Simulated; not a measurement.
# HfF4: a spread of methods and bases

Aim: run HfF4 under a spread of inputs, and see what each costs and gives.

The runs use an electronic-structure code, Gaussian basis; the settings change from run to run.

## 1. The relaxed structure

The geometry comes from an earlier relaxation with PBE0-D4/def2-SVP; it is a stationary point. Hf takes a core potential in def2 sets; no spin-orbit term is included.

5 atoms, charge 0, spin multiplicity 1.

Atoms are counted from 1 here; the program's logs count them from 0.

Bond lengths: Hf1–F2 1.904 Å, Hf1–F3 1.904 Å, Hf1–F4 1.904 Å, Hf1–F5 1.904 Å. Angles: F2–Hf1–F3 109.5°, F2–Hf1–F4 109.5°, F2–Hf1–F5 109.5°, F3–Hf1–F4 109.5°, F3–Hf1–F5 109.5°, F4–Hf1–F5 109.5°.

## 2. PBE0/def2-TZVPP

This run has charge -1, multiplicity 2, coordinates scaled by 1.05, density fitting with def2-universal-jkfit, finite nuclei, the search for lower states set to light.

Input file in.yaml:

```yaml
crystal:
  periodic: [false, false, false]
  atoms:
    - {symbol: Hf, position_ang: [-0.000002, -0.000133, -0.000192]}
    - {symbol: F, position_ang: [0.009934, -0.016691, 1.998418]}
    - {symbol: F, position_ang: [1.881303, 0.010031, -0.675420]}
    - {symbol: F, position_ang: [-0.949049, 1.635510, -0.647603]}
    - {symbol: F, position_ang: [-0.942175, -1.628705, -0.675203]}
basis:
  gaussian: {orbitals: def2-TZVPP, fitting: {mean_field: def2-universal-jkfit}, nuclear_model: gaussian}
total_charge: -1
magnetization: {spin_polarized: true, initial_magnetization: 1}
hamiltonian: {xc: {name: PBE0}}
scf: {lower_state_search: light}
output: {forces: true}
```

The run is started by

```bash
> dft run in.yaml --threads 4 --pin off --events-out ev --progress --plain --max-ram 3916MiB
```

The log of the run:

```text
Functional definition: PBE0
  name "PBE0"
  cite "Adamo & Barone, J. Chem. Phys. 110, 6158 (1999) doi:10.1063/1.478522"
  cite "Perdew, Burke & Ernzerhof, Phys. Rev. Lett. 77, 3865 (1996) doi:10.1103/PhysRevLett.77.3865"
  parent pbe
  parameter a = 0.25
  parameter kappa = 0.804
  parameter beta = 0.06672455060314922
  exchange = (1 - a)*pbe_x(kappa = kappa, mu = beta*pi^2/3) + a*exact_x
  correlation = pbe_c(beta = beta)
535 factors; integrals over basis functions are off by at most 1.6e0 eV
mean field evaluation 1: about -12175.4830 eV, gradient 2.1e1 eV
mean field evaluation 2: about -12168.9061 eV, gradient 5.2e1 eV
mean field evaluation 4: about -12177.3622 eV, gradient 5.1e-1 eV
mean field evaluation 8: about -12177.3611 eV, gradient 2.6e-2 eV
mean field evaluation 16: about -12177.3611 eV, gradient 6.4e-5 eV
mean field evaluation 32: about -12177.2684 eV, gradient 5.3e-1 eV
mean field -12177.36109495 eV, -447.5097661276 hartree, gradient 7.3e-7 eV, S^2 0.751062; 6 other end points of the search recorded, 0 dependent functions left out
the calculation of the forces begins
reference -12177.36113788 eV, -447.5097677052 hartree; 25, 24 occupied and 155, 156 virtual orbitals, 535 factors
Total energy: -12177.36113788 eV, -447.5097677052 hartree
Atom 0 at    -0.000002    -0.000133    -0.000192 Å, force    -0.000190    -0.004918    -0.007183 eV/Å
Atom 1 at     0.009934    -0.016691     1.998418 Å, force    -0.008668     0.014229    -1.694384 eV/Å
Atom 2 at     1.881303     0.010031    -0.675420 Å, force    -1.598108    -0.006634     0.574857 eV/Å
Atom 3 at    -0.949049     1.635510    -0.647603 Å, force     0.806589    -1.387602     0.550655 eV/Å
Atom 4 at    -0.942175    -1.628705    -0.675203 Å, force     0.800376     1.384925     0.576055 eV/Å
Dipole moment:     0.000025     0.000714     0.001033 e Å
```

It took 3.2 s on 4 threads of AMD EPYC 9R45, shared host.

Largest force 1.700 eV/Å, ⟨S²⟩ 0.751.

## 3. wB97X-V/def2-SVP

This run has the search for lower states set to light.

Input file in.yaml:

```yaml
crystal:
  periodic: [false, false, false]
  atoms:
    - {symbol: Hf, position_ang: [-0.000002, -0.000127, -0.000183]}
    - {symbol: F, position_ang: [0.009461, -0.015896, 1.903255]}
    - {symbol: F, position_ang: [1.791717, 0.009553, -0.643257]}
    - {symbol: F, position_ang: [-0.903856, 1.557628, -0.616764]}
    - {symbol: F, position_ang: [-0.897310, -1.551148, -0.643051]}
basis:
  gaussian: {orbitals: def2-SVP}
hamiltonian: {xc: {name: wB97X-V}}
scf: {lower_state_search: light}
output: {forces: true}
```

Launched as before.

The log of the run, shortened:

```text
Functional definition: wB97X-V
  name "wB97X-V"
  cite "Mardirossian & Head-Gordon, Phys. Chem. Chem. Phys. 16, 9904 (2014) doi:10.1039/C3CP54374A"
  cite "Becke, J. Chem. Phys. 107, 8554 (1997) doi:10.1063/1.475007"
  cite "Vydrov & Van Voorhis, J. Chem. Phys. 133, 244103 (2010) doi:10.1063/1.3521275"
[...]
      + integral(e_c_pw_opposite_spin*poly(b97_u_opposite, cos0, cos1)) + vv10(b, c)
828 factors; integrals over basis functions are off by at most 6.2e-4 eV
174 factors; integrals over basis functions are off by at most 2.6e-5 eV
[...]
mean field -12170.51796414 eV, -447.2582857087 hartree, gradient 1.7e-5 eV, S^2 0.000000; 0 other end points of the search recorded, 0 dependent functions left out
[...]
reference -12170.51796063 eV, -447.2582855797 hartree; 24, 24 occupied and 64, 64 virtual orbitals, 828 factors
Total energy: -12170.51796063 eV, -447.2582855797 hartree
Atom 0 at    -0.000002    -0.000127    -0.000183 Å, force    -0.000114    -0.000843    -0.001634 eV/Å
Atom 1 at     0.009461    -0.015896     1.903255 Å, force     0.000579    -0.001215     0.113688 eV/Å
Atom 2 at     1.791717     0.009553    -0.643257 Å, force     0.104266     0.000147    -0.037889 eV/Å
Atom 3 at    -0.903856     1.557628    -0.616764 Å, force    -0.053237     0.091279    -0.036705 eV/Å
Atom 4 at    -0.897310    -1.551148    -0.643051 Å, force    -0.051495    -0.089368    -0.037460 eV/Å
Dipole moment:    -0.000005    -0.000239    -0.000327 e Å
```

Wall time 1.6 s (4 threads of AMD EPYC 9R45, shared host).

Largest force 0.114 eV/Å, dipole 0.00 D.

## 4. wB97/def2-mTZVP

Set apart from the defaults: multiplicity 3, finite nuclei, the search for lower states set to off.

Edit in.yaml of step 3 so:

```diff
@@ -9,5 +9,6 @@
 basis:
-  gaussian: {orbitals: def2-SVP}
-hamiltonian: {xc: {name: wB97X-V}}
-scf: {lower_state_search: light}
+  gaussian: {orbitals: def2-mTZVP, nuclear_model: gaussian}
+magnetization: {spin_polarized: true, initial_magnetization: 2}
+hamiltonian: {xc: {name: wB97}}
+scf: {lower_state_search: off}
 output: {forces: true}
```

The command is unchanged.

The log of the run, shortened:

```text
Functional definition: wB97
  name "wB97"
  cite "Chai & Head-Gordon, J. Chem. Phys. 128, 084106 (2008) doi:10.1063/1.2834918"
  cite "Becke, J. Chem. Phys. 107, 8554 (1997) doi:10.1063/1.475007"
[...]
  # The coefficients of nought are those of the uniform gas.
[...]
      + integral(e_c_pw_opposite_spin*poly(b97_u_opposite, 1, cos1, cos2, cos3, cos4))
[...]
900 factors; their error is unknown
326 factors; integrals over basis functions are off by at most 1.8e-5 eV
[...]
mean field -12176.38485006 eV, -447.4738897896 hartree, gradient 2.5e-6 eV, S^2 2.007398; 0 other end points of the search recorded, 0 dependent functions left out
[...]
reference -12176.38484206 eV, -447.4738894956 hartree; 25, 23 occupied and 87, 89 virtual orbitals, 900 factors
Total energy: -12176.38484206 eV, -447.4738894956 hartree
Atom 0 at    -0.000002    -0.000127    -0.000183 Å, force    -4.697177     0.013255    -3.287867 eV/Å
Atom 1 at     0.009461    -0.015896     1.903255 Å, force     0.294929    -0.042186     5.161754 eV/Å
Atom 2 at     1.791717     0.009553    -0.643257 Å, force     4.950065     0.024511    -1.490680 eV/Å
Atom 3 at    -0.903856     1.557628    -0.616764 Å, force    -0.277898     1.609341    -0.178570 eV/Å
Atom 4 at    -0.897310    -1.551148    -0.643051 Å, force    -0.269918    -1.604921    -0.204637 eV/Å
Dipole moment:     0.429600    -0.001582     0.299779 e Å
Checks for a lower state left out: stability, starts, cluster_reference, orbital_swaps, neighbouring_geometries, increment
```

Run time: 3 s. Hardware: 4 threads of AMD EPYC 9R45, shared host.

Largest force 5.734 eV/Å, dipole 2.52 D, ⟨S²⟩ 2.007.

## 5. All runs side by side

| level | charge | multiplicity | geometry | functions | energy (eV) | time |
| --- | --- | --- | --- | --- | --- | --- |
| PBE0/def2-TZVPP | -1 | 2 | scaled | 180 | -12177.361 | 3.2 s |
| wB97X-V/def2-SVP | 0 | 1 | relaxed | 88 | -12170.518 | 1.6 s |
| wB97/def2-mTZVP | 0 | 3 | relaxed | 112 | -12176.385 | 3 s |

## 6. Results

```
quantity                    value
    runs                        3
quickest  wB97X-V/def2-SVP, 1.6 s
 slowest   PBE0/def2-TZVPP, 3.2 s
```

**Reading.** The runs differ in state or geometry as well as level, so their energies can't be set against each other. The times lie within a factor of two. At the PBE0-D4/def2-SVP geometry and in the same state, the sound runs without point charges leave forces up to 0.11 eV/Å (wB97X-V/def2-SVP).
